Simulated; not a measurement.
# NaAsH (doublet): PBE, BLYP, r2SCAN, B97M-V, PBE0, B3LYP, wB97M-V, B2PLYP over vertical spin and charge gaps, def2-QZVPP, part 2 of 3

Gaussian basis; def2-QZVPP, all electrons in the functionals, frozen cores in the correlation of double hybrids and RPA.

### Step 14. B97M-V, charge 0, doublet

Contents of in.yaml:

```yaml
crystal:
  periodic: [false, false, false]
  atoms:
    - {symbol: As, position_ang: [0.000000, -0.025140, 0.633705]}
    - {symbol: Na, position_ang: [0.000000, 0.015682, -2.090073]}
    - {symbol: H, position_ang: [0.000000, 1.511004, 0.567572]}
basis:
  gaussian: {orbitals: "def2-QZVPP.json"}
magnetization: {spin_polarized: true, initial_magnetization: 1}
hamiltonian: {xc: {name: B97M-V}}
```

Launch:

```console
dft run in.yaml --threads 1 --pin off --events-out ev --progress --plain --max-ram 2393MiB
```

The log of the run, shortened:

```text
Functional definition: B97M-V
  name "B97M-V"
  cite "Mardirossian & Head-Gordon, J. Chem. Phys. 142, 074111 (2015) doi:10.1063/1.4907719"
  cite "Becke, J. Chem. Phys. 107, 8554 (1997) doi:10.1063/1.475007"
  cite "Vydrov & Van Voorhis, J. Chem. Phys. 133, 244103 (2010) doi:10.1063/1.3521275"
  # Of w^i u^j: cxij and so on, Table III.
[...]
  gx(w, u) = cx00 + cx01*u + cx02*u^2 + (cx10 + cx11*u)*w
[...]
  gos(w, u) = cos00 + cos01*u + cos03*u^3 + cos10*w + cos32*w^3*u^2
[...]
      + integral(e_c_pw_mod_opposite_spin*gos(b97_w_opposite, b97_u_opposite)) + vv10(b, c)
896 factors; their error is unknown
[...]
mean field -65262.40237442 eV, -2398.3490508148 hartree, gradient 6.1e-5 eV, S^2 0.766296; 6 other end points of the search recorded, 0 dependent functions left out
reference -65262.40245048 eV, -2398.3490536099 hartree; 23, 22 occupied and 154, 155 virtual orbitals, 896 factors
Total energy: -65262.40245048 eV, -2398.3490536099 hartree
```

Wall time 65 s (1 thread of Arm Neoverse V1, shared host); peak memory 0.49 GiB.

From the report: ⟨S²⟩ of the determinant 0.766 (pure doublet: 0.75).

### Step 15. B97M-V, charge 0, quartet

Changes to in.yaml since step 14:

```diff
@@ -8,3 +8,3 @@
   gaussian: {orbitals: "def2-QZVPP.json"}
-magnetization: {spin_polarized: true, initial_magnetization: 1}
+magnetization: {spin_polarized: true, initial_magnetization: 3}
 hamiltonian: {xc: {name: B97M-V}}
```

Launched as before.

The log of the run, shortened:

```text
Functional definition: B97M-V
  name "B97M-V"
  cite "Mardirossian & Head-Gordon, J. Chem. Phys. 142, 074111 (2015) doi:10.1063/1.4907719"
  cite "Becke, J. Chem. Phys. 107, 8554 (1997) doi:10.1063/1.475007"
  cite "Vydrov & Van Voorhis, J. Chem. Phys. 133, 244103 (2010) doi:10.1063/1.3521275"
  # Of w^i u^j: cxij and so on, Table III.
[...]
  gx(w, u) = cx00 + cx01*u + cx02*u^2 + (cx10 + cx11*u)*w
[...]
  gos(w, u) = cos00 + cos01*u + cos03*u^3 + cos10*w + cos32*w^3*u^2
[...]
      + integral(e_c_pw_mod_opposite_spin*gos(b97_w_opposite, b97_u_opposite)) + vv10(b, c)
896 factors; their error is unknown
[...]
mean field -65260.40961955 eV, -2398.2758184241 hartree, gradient 4.1e-5 eV, S^2 3.756765; 0 other end points of the search recorded, 0 dependent functions left out
reference -65260.40970007 eV, -2398.2758213830 hartree; 24, 21 occupied and 153, 156 virtual orbitals, 896 factors
Total energy: -65260.40970007 eV, -2398.2758213830 hartree
```

It took 29 s on 1 thread of Arm Neoverse V1, shared host; peak memory 0.41 GiB.

From the report: ⟨S²⟩ of the determinant 3.757 (pure quartet: 3.75).

From charge 0, doublet: +192.3 kJ/mol.

### Step 16. B97M-V, charge 1, singlet

Changes to in.yaml since step 15:

```diff
@@ -8,3 +8,4 @@
   gaussian: {orbitals: "def2-QZVPP.json"}
-magnetization: {spin_polarized: true, initial_magnetization: 3}
+total_charge: 1
+magnetization: {spin_polarized: true, initial_magnetization: 0}
 hamiltonian: {xc: {name: B97M-V}}
```

Same command.

The log of the run, shortened:

```text
Functional definition: B97M-V
  name "B97M-V"
  cite "Mardirossian & Head-Gordon, J. Chem. Phys. 142, 074111 (2015) doi:10.1063/1.4907719"
  cite "Becke, J. Chem. Phys. 107, 8554 (1997) doi:10.1063/1.475007"
  cite "Vydrov & Van Voorhis, J. Chem. Phys. 133, 244103 (2010) doi:10.1063/1.3521275"
  # Of w^i u^j: cxij and so on, Table III.
[...]
  gx(w, u) = cx00 + cx01*u + cx02*u^2 + (cx10 + cx11*u)*w
[...]
  gos(w, u) = cos00 + cos01*u + cos03*u^3 + cos10*w + cos32*w^3*u^2
[...]
      + integral(e_c_pw_mod_opposite_spin*gos(b97_w_opposite, b97_u_opposite)) + vv10(b, c)
896 factors; their error is unknown
[...]
mean field -65255.58672410 eV, -2398.0985802855 hartree, gradient 1.2e-5 eV, S^2 0.907400; 7 other end points of the search recorded, 0 dependent functions left out
reference -65255.58677990 eV, -2398.0985823360 hartree; 22, 22 occupied and 155, 155 virtual orbitals, 896 factors
Total energy: -65255.58677990 eV, -2398.0985823360 hartree
```

Run time: 2.2 min. Hardware: 1 thread of Arm Neoverse V1, shared host; peak memory 0.53 GiB.

From the report: ⟨S²⟩ of the determinant 0.907 (pure singlet: 0.00). The determinant is far from a pure spin state, so its energy mixes those of several spin states (harmless only where they are near-degenerate, as at dissociation).

From charge 0, doublet: +657.6 kJ/mol.

### Step 17. B97M-V, charge 1, triplet

Changes to in.yaml since step 16:

```diff
@@ -9,3 +9,3 @@
 total_charge: 1
-magnetization: {spin_polarized: true, initial_magnetization: 0}
+magnetization: {spin_polarized: true, initial_magnetization: 2}
 hamiltonian: {xc: {name: B97M-V}}
```

Same command.

The log of the run, shortened:

```text
Functional definition: B97M-V
  name "B97M-V"
  cite "Mardirossian & Head-Gordon, J. Chem. Phys. 142, 074111 (2015) doi:10.1063/1.4907719"
  cite "Becke, J. Chem. Phys. 107, 8554 (1997) doi:10.1063/1.475007"
  cite "Vydrov & Van Voorhis, J. Chem. Phys. 133, 244103 (2010) doi:10.1063/1.3521275"
  # Of w^i u^j: cxij and so on, Table III.
[...]
  gx(w, u) = cx00 + cx01*u + cx02*u^2 + (cx10 + cx11*u)*w
[...]
  gos(w, u) = cos00 + cos01*u + cos03*u^3 + cos10*w + cos32*w^3*u^2
[...]
      + integral(e_c_pw_mod_opposite_spin*gos(b97_w_opposite, b97_u_opposite)) + vv10(b, c)
896 factors; their error is unknown
[...]
mean field -65255.84114828 eV, -2398.1079302017 hartree, gradient 8.4e-5 eV, S^2 2.006303; 0 other end points of the search recorded, 0 dependent functions left out
reference -65255.84120648 eV, -2398.1079323402 hartree; 23, 21 occupied and 154, 156 virtual orbitals, 896 factors
Total energy: -65255.84120648 eV, -2398.1079323402 hartree
```

It took 24 s on 1 thread of Arm Neoverse V1, shared host; peak memory 0.36 GiB.

From the report: ⟨S²⟩ of the determinant 2.006 (pure triplet: 2.00).

From charge 0, doublet: +633.1 kJ/mol.

### Step 18. PBE0, charge 0, doublet

Changes to in.yaml since step 17:

```diff
@@ -8,4 +8,4 @@
   gaussian: {orbitals: "def2-QZVPP.json"}
-total_charge: 1
-magnetization: {spin_polarized: true, initial_magnetization: 2}
-hamiltonian: {xc: {name: B97M-V}}
+magnetization: {spin_polarized: true, initial_magnetization: 1}
+hamiltonian: {xc: {name: PBE0}}
+output: {orbitals: {seedname: orbitals}}
```

The command is unchanged.

The log of the run, shortened:

```text
Functional definition: PBE0
  name "PBE0"
  cite "Adamo & Barone, J. Chem. Phys. 110, 6158 (1999) doi:10.1063/1.478522"
  cite "Perdew, Burke & Ernzerhof, Phys. Rev. Lett. 77, 3865 (1996) doi:10.1103/PhysRevLett.77.3865"
  parent pbe
[...]
965 factors; their error is unknown
[...]
mean field -65264.66669964 eV, -2398.4322632319 hartree, gradient 2.9e-6 eV, S^2 0.758604; 3 other end points of the search recorded, 0 dependent functions left out
reference -65264.66674078 eV, -2398.4322647438 hartree; 23, 22 occupied and 154, 155 virtual orbitals, 965 factors
Total energy: -65264.66674078 eV, -2398.4322647438 hartree
```

Wall time 15 s (1 thread of Arm Neoverse V1, shared host); peak memory 0.41 GiB.

From the report: ⟨S²⟩ of the determinant 0.759 (pure doublet: 0.75).

### Step 19. PBE0, charge 0, quartet

Changes to in.yaml since step 18:

```diff
@@ -8,3 +8,3 @@
   gaussian: {orbitals: "def2-QZVPP.json"}
-magnetization: {spin_polarized: true, initial_magnetization: 1}
+magnetization: {spin_polarized: true, initial_magnetization: 3}
 hamiltonian: {xc: {name: PBE0}}
```

Launched as before.

The log of the run, shortened:

```text
Functional definition: PBE0
  name "PBE0"
  cite "Adamo & Barone, J. Chem. Phys. 110, 6158 (1999) doi:10.1063/1.478522"
  cite "Perdew, Burke & Ernzerhof, Phys. Rev. Lett. 77, 3865 (1996) doi:10.1103/PhysRevLett.77.3865"
  parent pbe
[...]
965 factors; their error is unknown
[...]
mean field -65262.65427980 eV, -2398.3583081668 hartree, gradient 2.1e-5 eV, S^2 3.756298; 0 other end points of the search recorded, 0 dependent functions left out
reference -65262.65432450 eV, -2398.3583098095 hartree; 24, 21 occupied and 153, 156 virtual orbitals, 965 factors
Total energy: -65262.65432450 eV, -2398.3583098095 hartree
```

Wall time 10 s (1 thread of Arm Neoverse V1, shared host); peak memory 0.41 GiB.

From the report: ⟨S²⟩ of the determinant 3.756 (pure quartet: 3.75).

From charge 0, doublet: +194.2 kJ/mol.

### Step 20. PBE0, charge 1, singlet

Changes to in.yaml since step 19:

```diff
@@ -8,3 +8,4 @@
   gaussian: {orbitals: "def2-QZVPP.json"}
-magnetization: {spin_polarized: true, initial_magnetization: 3}
+total_charge: 1
+magnetization: {spin_polarized: true, initial_magnetization: 0}
 hamiltonian: {xc: {name: PBE0}}
```

Launched as before.

The log of the run, shortened:

```text
Functional definition: PBE0
  name "PBE0"
  cite "Adamo & Barone, J. Chem. Phys. 110, 6158 (1999) doi:10.1063/1.478522"
  cite "Perdew, Burke & Ernzerhof, Phys. Rev. Lett. 77, 3865 (1996) doi:10.1103/PhysRevLett.77.3865"
  parent pbe
[...]
965 factors; their error is unknown
[...]
mean field -65257.84583702 eV, -2398.1816011538 hartree, gradient 2.1e-6 eV, S^2 0.931342; 4 other end points of the search recorded, 0 dependent functions left out
reference -65257.84586586 eV, -2398.1816022138 hartree; 22, 22 occupied and 155, 155 virtual orbitals, 965 factors
Total energy: -65257.84586586 eV, -2398.1816022138 hartree
```

Wall time 37 s (1 thread of Arm Neoverse V1, shared host); peak memory 0.61 GiB.

From the report: ⟨S²⟩ of the determinant 0.931 (pure singlet: 0.00). The determinant is far from a pure spin state, so its energy mixes those of several spin states (harmless only where they are near-degenerate, as at dissociation).

From charge 0, doublet: +658.1 kJ/mol.

### Step 21. PBE0, charge 1, triplet

Changes to in.yaml since step 20:

```diff
@@ -9,3 +9,3 @@
 total_charge: 1
-magnetization: {spin_polarized: true, initial_magnetization: 0}
+magnetization: {spin_polarized: true, initial_magnetization: 2}
 hamiltonian: {xc: {name: PBE0}}
```

Launched as before.

The log of the run, shortened:

```text
Functional definition: PBE0
  name "PBE0"
  cite "Adamo & Barone, J. Chem. Phys. 110, 6158 (1999) doi:10.1063/1.478522"
  cite "Perdew, Burke & Ernzerhof, Phys. Rev. Lett. 77, 3865 (1996) doi:10.1103/PhysRevLett.77.3865"
  parent pbe
[...]
965 factors; their error is unknown
[...]
mean field -65258.09848808 eV, -2398.1908859090 hartree, gradient 2.7e-5 eV, S^2 2.006157; 0 other end points of the search recorded, 0 dependent functions left out
reference -65258.09851870 eV, -2398.1908870342 hartree; 23, 21 occupied and 154, 156 virtual orbitals, 965 factors
Total energy: -65258.09851870 eV, -2398.1908870342 hartree
```

Run time: 9 s. Hardware: 1 thread of Arm Neoverse V1, shared host; peak memory 0.4 GiB.

From the report: ⟨S²⟩ of the determinant 2.006 (pure triplet: 2.00).

From charge 0, doublet: +633.7 kJ/mol.

### Step 22. B3LYP, charge 0, doublet

Changes to in.yaml since step 21:

```diff
@@ -8,5 +8,3 @@
   gaussian: {orbitals: "def2-QZVPP.json"}
-total_charge: 1
-magnetization: {spin_polarized: true, initial_magnetization: 2}
-hamiltonian: {xc: {name: PBE0}}
-output: {orbitals: {seedname: orbitals}}
+magnetization: {spin_polarized: true, initial_magnetization: 1}
+hamiltonian: {xc: {name: B3LYP}}
```

Launched as before.

The log of the run, shortened:

```text
Functional definition: B3LYP
  name "B3LYP"
  cite "Stephens, Devlin, Chabalowski & Frisch, J. Phys. Chem. 98, 11623 (1994) doi:10.1021/j100096a001"
  cite "Becke, Phys. Rev. A 38, 3098 (1988) doi:10.1103/PhysRevA.38.3098"
  cite "Lee, Yang & Parr, Phys. Rev. B 37, 785 (1988) doi:10.1103/PhysRevB.37.785"
  cite "Vosko, Wilk & Nusair, Can. J. Phys. 58, 1200 (1980) doi:10.1139/p80-159"
[...]
938 factors; their error is unknown
[...]
mean field -65276.52556677 eV, -2398.8680685605 hartree, gradient 3.0e-5 eV, S^2 0.756450; 3 other end points of the search recorded, 0 dependent functions left out
reference -65276.52579744 eV, -2398.8680770375 hartree; 23, 22 occupied and 154, 155 virtual orbitals, 938 factors
Total energy: -65276.52579744 eV, -2398.8680770375 hartree
```

It took 15 s on 1 thread of Arm Neoverse V1, shared host; peak memory 0.4 GiB.

From the report: ⟨S²⟩ of the determinant 0.756 (pure doublet: 0.75).

### Step 23. B3LYP, charge 0, quartet

Changes to in.yaml since step 22:

```diff
@@ -8,3 +8,3 @@
   gaussian: {orbitals: "def2-QZVPP.json"}
-magnetization: {spin_polarized: true, initial_magnetization: 1}
+magnetization: {spin_polarized: true, initial_magnetization: 3}
 hamiltonian: {xc: {name: B3LYP}}
```

The command is unchanged.

The log of the run, shortened:

```text
Functional definition: B3LYP
  name "B3LYP"
  cite "Stephens, Devlin, Chabalowski & Frisch, J. Phys. Chem. 98, 11623 (1994) doi:10.1021/j100096a001"
  cite "Becke, Phys. Rev. A 38, 3098 (1988) doi:10.1103/PhysRevA.38.3098"
  cite "Lee, Yang & Parr, Phys. Rev. B 37, 785 (1988) doi:10.1103/PhysRevB.37.785"
  cite "Vosko, Wilk & Nusair, Can. J. Phys. 58, 1200 (1980) doi:10.1139/p80-159"
[...]
938 factors; their error is unknown
[...]
mean field -65274.41252492 eV, -2398.7904157050 hartree, gradient 2.6e-5 eV, S^2 3.754055; 0 other end points of the search recorded, 0 dependent functions left out
reference -65274.41274672 eV, -2398.7904238560 hartree; 24, 21 occupied and 153, 156 virtual orbitals, 938 factors
Total energy: -65274.41274672 eV, -2398.7904238560 hartree
```

It took 11 s on 1 thread of Arm Neoverse V1, shared host; peak memory 0.4 GiB.

From the report: ⟨S²⟩ of the determinant 3.754 (pure quartet: 3.75).

From charge 0, doublet: +203.9 kJ/mol.

### Step 24. B3LYP, charge 1, singlet

Changes to in.yaml since step 23:

```diff
@@ -8,3 +8,4 @@
   gaussian: {orbitals: "def2-QZVPP.json"}
-magnetization: {spin_polarized: true, initial_magnetization: 3}
+total_charge: 1
+magnetization: {spin_polarized: true, initial_magnetization: 0}
 hamiltonian: {xc: {name: B3LYP}}
```

Launched as before.

The log of the run, shortened:

```text
Functional definition: B3LYP
  name "B3LYP"
  cite "Stephens, Devlin, Chabalowski & Frisch, J. Phys. Chem. 98, 11623 (1994) doi:10.1021/j100096a001"
  cite "Becke, Phys. Rev. A 38, 3098 (1988) doi:10.1103/PhysRevA.38.3098"
  cite "Lee, Yang & Parr, Phys. Rev. B 37, 785 (1988) doi:10.1103/PhysRevB.37.785"
  cite "Vosko, Wilk & Nusair, Can. J. Phys. 58, 1200 (1980) doi:10.1139/p80-159"
[...]
938 factors; their error is unknown
[...]
mean field -65269.61154800 eV, -2398.6139830574 hartree, gradient 1.8e-6 eV, S^2 0.908160; 6 other end points of the search recorded, 0 dependent functions left out
reference -65269.61176206 eV, -2398.6139909237 hartree; 22, 22 occupied and 155, 155 virtual orbitals, 938 factors
Total energy: -65269.61176206 eV, -2398.6139909237 hartree
```

Wall time 60 s (1 thread of Arm Neoverse V1, shared host); peak memory 0.6 GiB.

From the report: ⟨S²⟩ of the determinant 0.908 (pure singlet: 0.00). The determinant is far from a pure spin state, so its energy mixes those of several spin states (harmless only where they are near-degenerate, as at dissociation).

From charge 0, doublet: +667.1 kJ/mol.

### Step 25. B3LYP, charge 1, triplet

Changes to in.yaml since step 24:

```diff
@@ -9,3 +9,3 @@
 total_charge: 1
-magnetization: {spin_polarized: true, initial_magnetization: 0}
+magnetization: {spin_polarized: true, initial_magnetization: 2}
 hamiltonian: {xc: {name: B3LYP}}
```

The command is unchanged.

The log of the run, shortened:

```text
Functional definition: B3LYP
  name "B3LYP"
  cite "Stephens, Devlin, Chabalowski & Frisch, J. Phys. Chem. 98, 11623 (1994) doi:10.1021/j100096a001"
  cite "Becke, Phys. Rev. A 38, 3098 (1988) doi:10.1103/PhysRevA.38.3098"
  cite "Lee, Yang & Parr, Phys. Rev. B 37, 785 (1988) doi:10.1103/PhysRevB.37.785"
  cite "Vosko, Wilk & Nusair, Can. J. Phys. 58, 1200 (1980) doi:10.1139/p80-159"
[...]
938 factors; their error is unknown
[...]
mean field -65269.78093531 eV, -2398.6202079262 hartree, gradient 3.5e-5 eV, S^2 2.003920; 0 other end points of the search recorded, 0 dependent functions left out
reference -65269.78114696 eV, -2398.6202157041 hartree; 23, 21 occupied and 154, 156 virtual orbitals, 938 factors
Total energy: -65269.78114696 eV, -2398.6202157041 hartree
```

Run time: 10 s. Hardware: 1 thread of Arm Neoverse V1, shared host; peak memory 0.4 GiB.

From the report: ⟨S²⟩ of the determinant 2.004 (pure triplet: 2.00).

From charge 0, doublet: +650.8 kJ/mol.

[end of part 2 of 3]
